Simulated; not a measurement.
# CdTe: stress in a strained cell, part 2 of 2

Aim: deform CdTe (equal xx and yy strain of +3 %) and compute stress, forces and field gradients with LAPW, PAW and all-electron datasets made for the crystal.

DFT PBE; a Materials Project cell. «Crystal datasets» are all-electron PAW datasets made for this crystal. The steps go on from the part before.

### 5 All-electron PAW on datasets made for the crystal

Input file input.yaml:

```yaml
crystal:
  lattice:
    - [4.7634084984, 0.0, 0.0]
    - [-2.3817042492, 4.1252327683, 0.0]
    - [0.0, 0.0, 10.499976]
  atoms:
    - { symbol: Cd, position: [0.0, 0.493627, 0.6666666667] }
    - { symbol: Cd, position: [0.506373, 0.506373, 0.0] }
    - { symbol: Cd, position: [0.493627, 0.0, 0.3333333333] }
    - { symbol: Te, position: [0.0, 0.497123, 0.1666666667] }
    - { symbol: Te, position: [0.502877, 0.502877, 0.5] }
    - { symbol: Te, position: [0.497123, 0.0, 0.8333333333] }
kpoints:
  mp_grid: { grid: [9, 9, 4] }
scf:
  occupations: { method: fermi_dirac, width: 0.03 }
hamiltonian:
  xc: pbe
  pseudopotentials: { kind: all_electron, datasets: crystal }
output:
  forces: true
  stress: true
  eigenvalues: true
  efg: { contact_densities: true }
```

Run with:

```sh
$ dft run input.yaml --threads 2 --pin off --max-ram 6144MiB --backend cpu --events-out ev --progress --plain --runs-dir out
```

Output:

```text
hamiltonian.pseudopotentials.datasets: crystal makes datasets for this crystal and solves the spheres of its atoms anew in each pass: cutoff 240.0 eV, the density's 960.0 eV; for an error of 0.50 meV an atom under PBE, 3.0 meV for the cell; an energy difference from a run of another recipe may be off by several times the error for the cell, under r2SCAN by more, where some 0.1 meV an atom stays at smaller errors; Cd in spheres of 1.376 Å, 12 of its electrons in bands; Te in spheres of 1.376 Å, 6 of its electrons in bands, 10 on its site; only band paths and densities of states list, in semicore columns, the levels of the semicore shells that are solved separately: 4d of Te
Cd, Te: output.efg is read without spin–orbit coupling, which moves field gradients at and beside such atoms by some per cent and up to a factor of two; PAW files take it under magnetization.noncollinear and magnetization.spin_orbit
Engine: dft
Pseudopotentials: kind: all_electron
Pseudopotential: Cd, paw, valence charge 12, recommended cutoff 240 eV (normal), Koelling and Harmon's equation, gaussian nucleus
Pseudopotential: Te, paw, valence charge 16, recommended cutoff 240 eV (normal), Koelling and Harmon's equation, gaussian nucleus
Functional definition: PBE
  parameter kappa = 0.804
  parameter beta = 0.06672455060314922
  exchange = pbe_x(kappa = kappa, mu = beta*pi^2/3)
  correlation = pbe_c(beta = beta)
Crystal: 6 atoms, lattice volume = 206.326 Å³
Basis set: ecut = 240 eV, 1719 PW (Γ), exchange–correlation on 50×50×108 points (8 copies of the dense FFT grid, shifted against one another)
Bands: 33, of which v1, the nominal top of the filled ones, is band 27 counted from 1 (26 counted from 0)
Symmetry: 6 space group operations
Space group: P3121 (ITA 152), of the structure as read, at distance tolerance 5.9e-5 Å
k-points: 43 of 324 (time reversal used)
Non-local potential: Cd, projectors of the file, l = 0: 1, l = 1: 1, l = 2: 2
Non-local potential: Te, projectors of the file, l = 0: 1, l = 1: 1
PAW form: soft (Blöchl's): semilocal exchange-correlation on the pseudo side does not see the compensation charge
PAW one-centre angular grid: Cd, 590 points (default); XC on its mesh's 1869 points in the sphere
PAW one-centre angular grid: Te, 110 points (default); XC on its mesh's 1857 points in the sphere
Initial density: superposition of atomic densities (neutral atoms: chi_scale 0, normalization atom)
Initial wavefunctions: pseudopotential atomic-orbital guess
Functional: x = pbe(κ = 0.804, μ = 0.2195149727645171), c = pbe(β = 0.06672455060314922)
iter 1 solved again at ethr=4.94e-3 eV; its pass at ethr=1.00e-1 eV (dr2=2.67e0 eV) is discarded
SCF iter   1: F=—  HF=-1011362.323486 eV  |F-HF|=—  |Δ(HF+E_count)|=         —  Δρ=2.33e-2  dr2=2.66e0  ethr=4.94e-3  ⟨swp⟩=4.6  Hψ=7532  notcnv=0
preconditioner: auto → Resta (q_TF=auto, 2.182 Å⁻¹)  ε∞=5.5  [insulator: Δε(μ)=0.219 eV  Ē_g=8.968 eV  σ=0.030 eV  W_gap=0.93  n_scr=36 (ndim 8)  ℏωp=19.0 eV  f_vac=0.000  D(μ)=0.02/eV (n_scr^D=0)  ε∞_Penn≈5.5]
SCF iter   2: F=—  HF=-1011361.610077 eV  |F-HF|=—  |Δ(HF+E_count)|=   7.13e-1  Δρ=1.19e-2  dr2=5.69e-1  ethr=4.93e-3  ⟨swp⟩=2.8  Hψ=2887  notcnv=0  defer=1
iter 3 solved again at ethr=5.46e-5 eV; its pass at ethr=1.05e-3 eV (dr2=2.95e-2 eV) is discarded
SCF iter   3: F=—  HF=-1011361.467578 eV  |F-HF|=—  |Δ(HF+E_count)|=   1.42e-1  Δρ=3.70e-3  dr2=3.01e-2  ethr=5.46e-5  ⟨swp⟩=2.2  Hψ=6566  notcnv=0  defer=4
SCF iter   4: F=—  HF=-1011361.468919 eV  |F-HF|=—  |Δ(HF+E_count)|=   1.34e-3  Δρ=1.46e-3  dr2=3.25e-3  ethr=5.46e-5  ⟨swp⟩=3.1  Hψ=3492  notcnv=0  defer=3
SCF iter   5: F=—  HF=-1011361.474463 eV  |F-HF|=—  |Δ(HF+E_count)|=   5.54e-3  Δρ=4.86e-4  dr2=4.30e-4  ethr=6.02e-6  ⟨swp⟩=2.7  Hψ=2621  notcnv=0  defer=1
SCF iter   6: F=—  HF=-1011361.474580 eV  |F-HF|=—  |Δ(HF+E_count)|=   1.16e-4  Δρ=2.07e-4  dr2=8.61e-5  ethr=7.96e-7  ⟨swp⟩=2.7  Hψ=3011  notcnv=0
SCF iter   7: F=—  HF=-1011361.474643 eV  |F-HF|=—  |Δ(HF+E_count)|=   6.30e-5  Δρ=3.64e-5  dr2=2.43e-6  ethr=1.59e-7  ⟨swp⟩=3.0  Hψ=2888  notcnv=0
SCF iter   8: F=—  HF=-1011361.474648 eV  |F-HF|=—  |Δ(HF+E_count)|=   5.29e-6  Δρ=1.07e-5  dr2=2.51e-7  ethr=4.51e-9  ⟨swp⟩=3.3  Hψ=3615  notcnv=0  defer=1
SCF iter   9: F=-1011361.474648 eV  HF=-1011361.474648 eV  |F-HF|=1.37e-8  |Δ(HF+E_count)|=   2.20e-7  Δρ=2.29e-6  dr2=1.29e-8  ethr=4.64e-10  ⟨swp⟩=3.0  Hψ=3606  notcnv=0
SCF 1 converged in 9 iterations: F = -1011361.474648 eV  dr2 = 1.29e-8
  Residual-converged pass: ⟨swp⟩=3.1  Hψ=2998  notcnv=0  max |occ|·‖R‖ = 6.5e-6 eV (tolerance 6.7e-6 eV)  dr2=1.28e-8  dr2_onsite=7.03e-9  max |Δocc| = 6.2e-10
SCF converged after 9 iterations
Free energy (F): -1011361.474648 eV
Harris-Foulkes:  -1011361.474648 eV  (|F-HF|=1.37e-8)
Internal energy: -1011361.474099 eV  (E = F + TS)
E sigma→0 (E₀):  -1011361.474373 eV
Entropy (-TS):   -0.000549 eV (-0.092 meV/atom)
Past the cutoff: the bands carry plane waves up to 1.75 times it, of which those up to 1.5 times it add -0.000381 eV an atom, each by itself; the spheres take 0.000416 eV an atom off the energy for waves past 1.75 times it
By the cutoff:   a pressure is off by up to 0.006 GPa (1.2 times the spheres' own share and the shells' term, over an atom's volume, and 0.004 GPa: a bound that held against runs at twice the plane waves)
Past the cutoffs: a stress includes 0.0012 GPa for waves and charges beyond them, in addition to the slope of what the spheres take
In the spheres:  the bands' charges fall short by 4.3e-6 e at most (sound up to 1e-3), those of shells solved beside the bands by 3.5e-7 e (sound up to 5e-4)
Fermi energy:    8.835297 eV
--- Per-component energies (eV) ---
  The terms above E_closure are by the made datasets' own strengths, without shells solved beside the bands.
--- Forces (eV/Å), atoms counted from 1 ---
  atom   1  Cd    -0.00119362     0.00206741     0.00000000
  atom   2  Cd    -0.00119362    -0.00206741    -0.00000000
  atom   3  Cd     0.00238724     0.00000000    -0.00000000
  atom   4  Te    -0.00808714     0.01400734     0.00000000
  atom   5  Te    -0.00808714    -0.01400734    -0.00000000
  atom   6  Te     0.01617428     0.00000000    -0.00000000
  max |Σ_I F_I| component: 1.39e-17 eV/Å
--- Stress (GPa, compression-positive) ---
       -2.245070       0.000000      -0.000000
        0.000000      -2.245070       0.000000
       -0.000000       0.000000      -1.746421
  P = ⅓ Tr σ = -2.0789 GPa (-20.789 kbar)
  It holds what live shells' own plane waves past their cutoff add
--- PAW observables at the nuclei: V_zz in 10²¹ V/m², potentials from the cell's mean, atoms counted from 1 ---
  atom   1  Cd V_zz =    +6.306443   η = 0.6931   by run symmetry: allowed
            electrostatic potential = -7704.089590 V   contact ρ = 1035901.636563 e/Å³
  atom   2  Cd V_zz =    +6.306443   η = 0.6931   by run symmetry: allowed
            electrostatic potential = -7704.089590 V   contact ρ = 1035901.636563 e/Å³
  atom   3  Cd V_zz =    +6.306443   η = 0.6931   by run symmetry: allowed
            electrostatic potential = -7704.089590 V   contact ρ = 1035901.636556 e/Å³
  atom   4  Te V_zz =   -13.384850   η = 0.8506   by run symmetry: allowed
            electrostatic potential = -8646.290366 V   contact ρ = 1468571.830639 e/Å³
  atom   5  Te V_zz =   -13.384850   η = 0.8506   by run symmetry: allowed
            electrostatic potential = -8646.290366 V   contact ρ = 1468571.830639 e/Å³
  atom   6  Te V_zz =   -13.384850   η = 0.8506   by run symmetry: allowed
            electrostatic potential = -8646.290366 V   contact ρ = 1468571.830628 e/Å³
--- Band table (eV; the first three rows and the last of 43) ---
  k-point 0: bands = ["-2.2448", "-1.7067", "-1.7067", "0.4543", "0.4543", "0.5757", "0.5914", "0.5914", "0.6202", "0.6260", "0.6465", "0.6465", "0.6594", "0.6662", "0.6662", "0.7147", "0.8097", "0.8097", "5.2049", "5.2049", "6.9732", "8.1542", "8.1542", "8.1841", "8.1841", "8.3596", "8.5364", "8.8036", "11.0241", "11.0241"]
  k-point 1: bands = ["-2.2012", "-1.8995", "-1.5553", "0.4161", "0.5087", "0.5776", "0.5779", "0.5962", "0.6094", "0.6228", "0.6381", "0.6513", "0.6525", "0.6587", "0.6846", "0.7194", "0.7643", "0.8649", "4.6837", "5.9488", "7.0648", "7.7157", "7.7372", "8.1656", "8.2244", "8.3416", "8.5228", "9.5362", "10.7471", "11.1830"]
  k-point 2: bands = ["-2.0782", "-2.0782", "-1.4976", "0.4025", "0.5658", "0.5658", "0.5718", "0.5856", "0.5856", "0.6293", "0.6293", "0.6542", "0.6542", "0.6546", "0.6915", "0.7353", "0.7353", "0.8925", "4.4923", "6.8178", "6.8178", "7.3273", "7.3273", "8.1619", "8.2846", "8.2846", "8.6706", "10.2510", "10.2510", "11.2593"]
  k-point 42: bands = ["-1.6747", "-1.6631", "-1.6631", "0.4805", "0.5985", "0.5985", "0.6095", "0.6095", "0.6126", "0.6379", "0.6719", "0.6719", "0.6893", "0.6893", "0.7017", "0.8894", "1.0436", "1.0436", "4.3379", "5.3066", "5.3066", "6.4375", "6.4375", "6.5948", "6.5948", "7.4905", "8.2444", "11.1563", "11.1563", "11.4987"]
```

It took 33 s on 2 threads of Arm Neoverse V1, shared host; peak memory 1.1 GiB.


### 6 Side by side

Stress (GPa, compression positive):

```csv
method,xx,yy,zz,yz,xz,xy
LAPW,-2.24,-2.24,-1.75,0.00,0.00,0.00
PAW,-2.25,-2.25,-1.76,0.00,0.00,0.00
crystal datasets,-2.25,-2.25,-1.75,0.00,0.00,0.00
```

Forces (eV/Å):

```csv
atom,LAPW x,LAPW y,LAPW z,PAW x,PAW y,PAW z,crystal datasets x,crystal datasets y,crystal datasets z
Cd1,-0.001,0.002,0.000,-0.001,0.002,0.000,-0.001,0.002,0.000
Cd2,-0.001,-0.002,0.000,-0.001,-0.002,0.000,-0.001,-0.002,0.000
Cd3,0.002,0.000,0.000,0.002,0.000,0.000,0.002,0.000,0.000
Te4,-0.008,0.014,0.000,-0.008,0.014,0.000,-0.008,0.014,0.000
Te5,-0.008,-0.014,0.000,-0.008,-0.014,0.000,-0.008,-0.014,0.000
Te6,0.016,0.000,0.000,0.016,0.000,0.000,0.016,0.000,0.000
```

```
          method  pressure (GPa)  largest force (eV/Å)  Vzz Cd1 (10²¹ V/m²)  Vzz Te4 (10²¹ V/m²)  SCF cycles, all passes
            LAPW           -2.08                 0.016                    –                    –                       9
             PAW           -2.09                 0.016                 6.24               -13.58                       7
crystal datasets           -2.08                 0.016                 6.31               -13.38                       9
```

### 7 Summary of results

The summary covers parts 1 to 2.

```
                                 quantity                                              value
                                 pressure  LAPW -2.08, PAW -2.09, crystal datasets -2.08 GPa
largest shear or deviatoric stress (LAPW)                                           0.33 GPa
```

The largest part of the stress beyond the pressure is 0.33 GPa in size, in the zz component; the atoms are carried along and not relaxed. No run of the undeformed cell stands beside it, so the pressure holds what the given cell had before the change. PAW: stress within 0.01 GPa of LAPW. Crystal datasets: stress within 0.01 GPa of LAPW. Spin-orbit coupling is left out, though the cell holds Te; in elements this heavy it can shift bands and gaps by tenths of an eV.
